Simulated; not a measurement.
# ZrS2(011) (P-3m1 bulk, slab 9 Å thick): relaxation and tunnelling images

Aim: relax ZrS2(011) (P-3m1 bulk, slab 9 Å thick), then simulate its STM images at several biases.

Computed with an electronic-structure code (DFT PBE, scalar-relativistic, plane waves, PAW, unless a step's input says otherwise).

### Step 1. The system as given

It takes space group C2/m (No. 12, monoclinic). The conventional cell has a = 13.282 Å, b = 3.630 Å, c = 25.773 Å, α = 90.00°, β = 90.00°, γ = 90.00°. Around S (site symmetry m) lie 2 Zr at 2.55 Å. Zr (site symmetry m) is surrounded by 5 S at 2.55 Å. Around S (site symmetry m) lie 3 Zr at 2.55 Å. Around Zr (site symmetry m) lie 6 S at 2.55 Å.

Structure file:

```
S Zr
1.0
     3.63000    0.00000    0.00000
    -1.81500    6.64117    0.00000
     0.00000    0.00000   25.77344
S Zr
8 4
Direct
  0.02199 0.04398 0.32980
  0.75394 0.50788 0.34788
  0.40996 0.81991 0.43724
  0.14190 0.28381 0.45532
  0.79792 0.59584 0.54468
  0.52987 0.05974 0.56276
  0.18588 0.37177 0.65212
  0.91783 0.83567 0.67020
  0.38796 0.77593 0.33884
  0.77593 0.55186 0.44628
  0.16389 0.32779 0.55372
  0.55186 0.10372 0.66116
```

Slab cut from the bulk at the bulk's listed lattice constants, lower half held.

### Step 2. Relaxing the atoms

input.yaml

```yaml
crystal:
  lattice:
    - [3.62999904, 0.0, 0.0]
    - [-1.81499952, 6.64117232, 0.0]
    - [0.0, 0.0, 25.7734415375]
  atoms:
    - { symbol: S, position: [0.02199062, 0.04398125, 0.3297968565] }
    - { symbol: Zr, position: [0.38796472, 0.77592945, 0.3388363454] }
    - { symbol: S, position: [0.75393882, 0.50787764, 0.3478758344] }
    - { symbol: S, position: [0.40995535, 0.8199107, 0.4372392894] }
    - { symbol: Zr, position: [0.77592945, 0.55185889, 0.4462787784] }
    - { symbol: S, position: [0.14190355, 0.28380709, 0.4553182673] }
    - { symbol: S, position: [0.79792007, 0.59584014, 0.5446817327] }
    - { symbol: Zr, position: [0.16389417, 0.32778834, 0.5537212216] }
    - { symbol: S, position: [0.52986827, 0.05973654, 0.5627607106] }
    - { symbol: S, position: [0.1858848, 0.37176959, 0.6521241656] }
    - { symbol: Zr, position: [0.55185889, 0.10371779, 0.6611636546] }
    - { symbol: S, position: [0.91783299, 0.83566599, 0.6702031435] }
basis:
  ecutwfc: 420.0
  fft_grid_basis: typed
kpoints:
  mp_grid: { grid: [7, 4, 1] }
hamiltonian:
  xc: pbe
scf:
  occupations: { method: gaussian, width: 0.05 }
output:
  forces: true
  eigenvalues: true
efield:
  axis: 3
  dipole_correction: true
  ramp_width: 0.04
relax:
  adjacent_minimum: "off"
  f_tol: 0.04
  max_steps: 40
  constraints: [{ sites: [0, 1, 2, 3, 4, 5] }]
```

The run is started by

```
> dft run input.yaml --threads 1 --pin off --max-ram 2211MiB --backend cpu --events-out ev --progress --plain --runs-dir out
```

Log:

```text
Warning: crystal.symmetry: narrowed to the stabiliser of the k-point mesh — unitary ops 2 → 1; excluded 1 operation that carries a point of the 7×4×1 mesh (shift [0, 0, 0]) off the mesh (the run samples exactly the mesh kpoints.mp_grid names, as under crystal.symmetry.detect: false, and its converged state has the mesh's symmetry, not the crystal's; ε∞, the Born charges and the force constants of a linear response (`dielectric:` by the response, `phonons.method: dfpt`) are averaged over those of the crystal's operations that the state keeps within a tolerance, where `mesh_tensors`, `unaveraged_element` or `gamma_mean_max_change_ev_ang2` stands beside them; a row that `dielectric.field_direction` solves alone is averaged likewise, with nothing beside; a Γ-centred mesh of equal divisions is mapped onto itself by every operation and keeps the whole group, as does a half-shifted one under kpoints.further_shifts: images)
Warning: RAYON_NUM_THREADS=1 ignored (pool sized by the plan → 1); use --threads N
Engine: dft, x86_64-unknown-linux-gnu
Pseudopotentials: kind: paw
Pseudopotential: S, paw, valence charge 6, recommended cutoff 420 eV (normal), S.paw
Pseudopotential: Zr, paw, valence charge 12, recommended cutoff 420 eV (normal), Zr.paw
Functional definition: PBE
  parameter kappa = 0.804
  parameter beta = 0.06672455060314922
  exchange = pbe_x(kappa = kappa, mu = beta*pi^2/3)
  correlation = pbe_c(beta = beta)
Crystal: 12 atoms, lattice volume = 621.332 Å³
Basis set: ecut = 420 eV, 12127 PW (Γ), exchange–correlation on 50×96×360 points (8 copies of the dense FFT grid, shifted against one another)
Bands: 60, of which v1, the nominal top of the filled ones, is band 48 counted from 1 (47 counted from 0)
Symmetry: 1 space group operations
k-points: 15 of 28 (time reversal used)
Non-local potential: S, projectors of the file, l = 0: 2, l = 1: 2, l = 2: 2
Non-local potential: Zr, projectors of the file, l = 0: 3, l = 1: 2, l = 2: 2, l = 3: 2
PAW form: soft (Blöchl's): semilocal exchange-correlation on the pseudo side does not see the compensation charge
PAW one-centre angular grid: S, 110 points (default); XC on 64 Gauss nodes
PAW one-centre angular grid: Zr, 590 points (default); XC on 64 Gauss nodes
Initial density: superposition of atomic densities (neutral atoms: chi_scale 0, normalization atom), corrected by the library's trained network
Initial wavefunctions: pseudopotential atomic-orbital guess
Functional: x = pbe(κ = 0.804, μ = 0.2195149727645171), c = pbe(β = 0.06672455060314922)
SCF iter   1: F=—  HF=-23968.251125 eV  |F-HF|=—  |Δ(HF+E_count)|=         —  Δρ=1.43e-3  dr2=4.06e-2  ethr=1.77e-3  p=-0.000 e·Å  D=-7.28e-10 V/Å  ΔV_dip=0.00 eV  dr2_dipole=2.55e-8  V_vac-E_F(+/−)=4.53/4.53 eV  ⟨swp⟩=6.9  Hψ=3656  notcnv=0
efield: sawtooth ramp at fractional position 0.9800 (placed from the atoms, in the widest stretch of the axis that holds none; the zero of the levels goes with the place), width 0.0400; the density the first Hamiltonian is built on has a dipole p = -0.000 e·Å; the dipole correction subtracts the counter field D = -7.28e-10 V/Å, which shifts the + side's vacuum level by +0.00 eV against the − side's; the planar-averaged density in the ramp window peaks in size at 6.7e-6 e/Å³
preconditioner: auto → Resta (q_TF=auto, 1.999 Å⁻¹)  ε∞=3.9  [insulator: Δε(μ)=0.814 eV  Ē_g=6.967 eV  σ=0.050 eV  W_gap=1.00  n_scr=84 (ndim 8)  ℏωp=11.9 eV  f_vac=0.527  D(μ)=0.00/eV (n_scr^D=0)  ε∞_Penn≈3.9  vacuum switching on, ρ_ref=3.5e-3 e/Å³]
SCF iter   2: F=—  HF=-23968.254843 eV  |F-HF|=—  |Δ(HF+E_count)|=   3.72e-3  Δρ=8.18e-4  dr2=4.66e-3  ethr=4.23e-5  p=-0.000 e·Å  D=-1.72e-5 V/Å  ΔV_dip=0.00 eV  dr2_dipole=7.68e-8  V_vac-E_F(+/−)=4.61/4.61 eV  ⟨swp⟩=2.9  Hψ=1766  notcnv=0  defer=39
SCF iter   3: F=—  HF=-23968.255513 eV  |F-HF|=—  |Δ(HF+E_count)|=   6.70e-4  Δρ=3.93e-4  dr2=1.20e-3  ethr=4.86e-6  p=0.000 e·Å  D=1.15e-5 V/Å  ΔV_dip=-0.00 eV  dr2_dipole=3.87e-8  V_vac-E_F(+/−)=4.59/4.59 eV  ⟨swp⟩=2.0  Hψ=1144  notcnv=0  defer=39
SCF iter   4: F=—  HF=-23968.256185 eV  |F-HF|=—  |Δ(HF+E_count)|=   6.71e-4  Δρ=1.05e-4  dr2=1.28e-4  ethr=1.25e-6  p=-0.000 e·Å  D=-1.85e-5 V/Å  ΔV_dip=0.00 eV  dr2_dipole=8.90e-8  V_vac-E_F(+/−)=4.60/4.60 eV  ⟨swp⟩=2.0  Hψ=1177  notcnv=0  defer=39
iter 5 did not close the SCF: its close was put off for the readings that it lacked (scf_convergence_deferred on its scf_iter line)
SCF iter   5: F=-23968.256203 eV  HF=-23968.256204 eV  |F-HF|=4.16e-7  |Δ(HF+E_count)|=   1.93e-5  Δρ=4.68e-5  dr2=2.09e-5  ethr=1.33e-7  p=0.000 e·Å  D=1.37e-5 V/Å  ΔV_dip=-0.00 eV  dr2_dipole=5.29e-8  V_vac-E_F(+/−)=4.60/4.60 eV  ⟨swp⟩=2.0  Hψ=1161  notcnv=0  defer=39
SCF iter   6: F=-23968.256209 eV  HF=-23968.256211 eV  |F-HF|=1.52e-6  |Δ(HF+E_count)|=   7.17e-6  Δρ=2.00e-5  dr2=4.78e-6  ethr=2.17e-8  p=-0.000 e·Å  D=-1.41e-5 V/Å  ΔV_dip=0.00 eV  dr2_dipole=5.24e-8  V_vac-E_F(+/−)=4.61/4.61 eV  ⟨swp⟩=9.6  Hψ=4193  notcnv=0
SCF 1 converged in 6 iterations: F = -23968.256209 eV  dr2 = 4.78e-6
relax step   1: F+E_penalty+E_count = -23968.25620949 eV  Δ(F+E_penalty+E_count) = +0.000e0 eV  max|allowed force component| = 1.854e0 eV/Å  Δτ_max = 0.0000 Å  (6 SCF iters, dr2 threshold 4.00e-5 eV, accepted)
[... from here on, the SCF cycles and remarks between the steps are left out ...]
relax step   2: F+E_penalty+E_count = -23968.56836791 eV  Δ(F+E_penalty+E_count) = -3.122e-1 eV  max|allowed force component| = 4.855e-1 eV/Å  Δτ_max = 0.1946 Å  (6 SCF iters, dr2 threshold 1.00e-4 eV, accepted)
relax step   3: F+E_penalty+E_count = -23968.64317147 eV  Δ(F+E_penalty+E_count) = -7.480e-2 eV  max|allowed force component| = 2.872e-1 eV/Å  Δτ_max = 0.1910 Å  (6 SCF iters, dr2 threshold 1.47e-5 eV, accepted)
relax step   4: F+E_penalty+E_count = -23968.64685278 eV  Δ(F+E_penalty+E_count) = -3.681e-3 eV  max|allowed force component| = 3.796e-1 eV/Å  Δτ_max = 0.1665 Å  (7 SCF iters, dr2 threshold 5.66e-6 eV, accepted)
relax step   5: F+E_penalty+E_count = -23968.67675677 eV  Δ(F+E_penalty+E_count) = -2.990e-2 eV  max|allowed force component| = 1.315e-1 eV/Å  Δτ_max = 0.2000 Å  (6 SCF iters, dr2 threshold 5.04e-5 eV, accepted)
relax step   6: F+E_penalty+E_count = -23968.67878497 eV  Δ(F+E_penalty+E_count) = -2.028e-3 eV  max|allowed force component| = 9.317e-2 eV/Å  Δτ_max = 0.1477 Å  (7 SCF iters, dr2 threshold 2.07e-6 eV, accepted)
relax step   7: F+E_penalty+E_count = -23968.68085917 eV  Δ(F+E_penalty+E_count) = -2.074e-3 eV  max|allowed force component| = 2.011e-2 eV/Å  Δτ_max = 0.0429 Å  (8 SCF iters, accepted)
SCF converged after 8 iterations
Free energy (F): -23968.680859 eV
Harris-Foulkes:  -23968.680859 eV  (|F-HF|=5.82e-11)
Internal energy: -23968.680859 eV  (E = F + TS)
E sigma→0 (E₀):  -23968.680859 eV
Fermi energy:    0.452467 eV
Dipole field:    D = -0.035160 V/Å  (p = -0.120729 e·Å, saw-weighted, corrected)
Work function:   Φ+ = 5.5603 eV   Φ− = 4.6541 eV
Levels:          The Fermi level and band energies are counted from a zero that moves with the ramp; work functions are not
--- Per-component energies (eV) ---
  E_band       = -1332.295088
  E_kinetic    = 2181.874308
  E_local      = -53338.688398  (includes V_loc(G=0)·N_el)
  E_nonlocal   = 539.975842
  E_hartree    = 25552.651786
  E_xc         = -1424.454518
  E_vxc        = -1463.673393  (∫ρ·V_xc dr)
  E_paw        = -16615.657262  (= ΣΔE_a)
  E_vpaw       = -357.286716  (= ΣTr[D̂ρ^β])
  E_aug_tail   = 0.000107  (compensation charges beyond the density's cutoff)
  E_efield     = 0.002122  (sawtooth field / dipole correction)
  E_vefield    = 0.205467  (∫n·V_field dr)
  E_ewald      = 19135.615155
  E_smearing   = -0.000000  (= −TS)
  E_closure    = 0.000000  (closes the sum)
  Σ components = -23968.680859   (vs F -23968.680859, Δ=0.00e0)
--- Forces (eV/Å), atoms counted from 1 ---
  atom   1  S      0.00004077    -1.43920100    -0.45433177
  atom   2  Zr     0.00005553     1.85458752     1.07659180
  atom   3  S     -0.00008916    -0.18871011    -0.41536849
  atom   4  S      0.00004666     0.07786565    -0.48991717
  atom   5  Zr    -0.00002232    -0.30252309    -0.05952434
  atom   6  S     -0.00003128    -0.01353091     0.34605929
  atom   7  S     -0.00005307     0.00026011     0.00353981
  atom   8  Zr    -0.00000975     0.01828682    -0.02011282
  atom   9  S      0.00007432    -0.01493221     0.00345243
  atom  10  S      0.00001634     0.00748380     0.01351764
  atom  11  Zr    -0.00001840    -0.00891386    -0.00966256
  atom  12  S     -0.00000913     0.00937999     0.00580737
  max |Σ_I F_I| component: 5.27e-5 eV/Å
--- Band table (eV; the first three rows and the last of 15) ---
  k-point 0: bands = ["-49.1410", "-49.0434", "-49.0324", "-48.7586", "-27.2595", "-27.2087", "-27.1726", "-27.1051", "-27.1027", "-27.0729", "-26.9871", "-26.9857", "-26.9098", "-26.8912", "-26.7799", "-26.6544", "-12.7230", "-12.2813", "-11.9186", "-11.7577", "-11.5515", "-11.4268", "-10.7801", "-10.6473", "-4.4297", "-4.3389", "-3.8350", "-3.5702", "-3.3473", "-3.2077", "-2.9065", "-2.8255", "-2.7331", "-2.5659", "-2.4189", "-2.3851", "-2.2404", "-1.6098", "-1.4556", "-1.0593", "-1.0321", "-0.7007", "-0.6185", "-0.4688", "-0.3993", "-0.3273", "-0.0502", "0.0581", "0.8469", "1.1903", "1.5574", "1.7114", "1.9517", "2.2678", "2.3197", "2.6034", "2.9648", "3.0984", "3.3548", "3.3924"]
[... 3 lines left out ...]
--- Relaxed structure (7 steps of the walk, 7 accepted, 0 SCFs on fresh bases) ---
  F+E_penalty+E_count = -23968.68085917 eV   max|allowed force component| = 2.011e-2 eV/Å
  atoms:
    - { symbol: S, position: [0.02199062500000003, 0.04398124999999999, 0.3297968565] }
    - { symbol: Zr, position: [0.38796472500000007, 0.77592945, 0.33883634540000007] }
    - { symbol: S, position: [0.7539388199999999, 0.50787764, 0.3478758344] }
    - { symbol: S, position: [0.40995535000000005, 0.8199107, 0.4372392894] }
    - { symbol: Zr, position: [0.775929445, 0.55185889, 0.4462787784] }
    - { symbol: S, position: [0.14190354500000002, 0.28380709, 0.4553182673000001] }
    - { symbol: S, position: [0.8008224538762413, 0.6016434790999903, 0.545009042967201] }
    - { symbol: Zr, position: [0.1681481584975398, 0.3362977889741902, 0.5558019992656404] }
    - { symbol: S, position: [0.5291722707194719, 0.05836386892055059, 0.5661669457630212] }
    - { symbol: S, position: [0.19261278590428269, 0.3852333702850843, 0.6531124108285116] }
    - { symbol: Zr, position: [0.5513700263665648, 0.10274884390283401, 0.6614443352242577] }
    - { symbol: S, position: [0.9497694169982119, 0.8995457980791305, 0.6977670219177671] }
```

Run time: 3.2 min. Hardware: 1 thread of Intel Xeon 6975P-C (Granite Rapids), shared host; peak memory 0.93 GiB.

Relaxation path:

```csv
step,E - E(step 1) (eV/cell),largest force component (eV/Å)
1,0.0000,1.8539
2,-0.3122,0.4855
3,-0.3870,0.2872
4,-0.3906,0.3796
5,-0.4205,0.1315
6,-0.4226,0.0932
7,-0.4247,0.0201
```

Step 1 is the start.

The cell repeats along c, and a dipole correction in the vacuum removes the field between the copies.

Atoms 1, 2, 3, 4, 5, 6 (counted from 1; the input counts from 0) are held at their places.

This gives gap on the mesh 0.79 eV; dipole along +c -0.121 e·Å per cell.

[end of part 1 of 2]
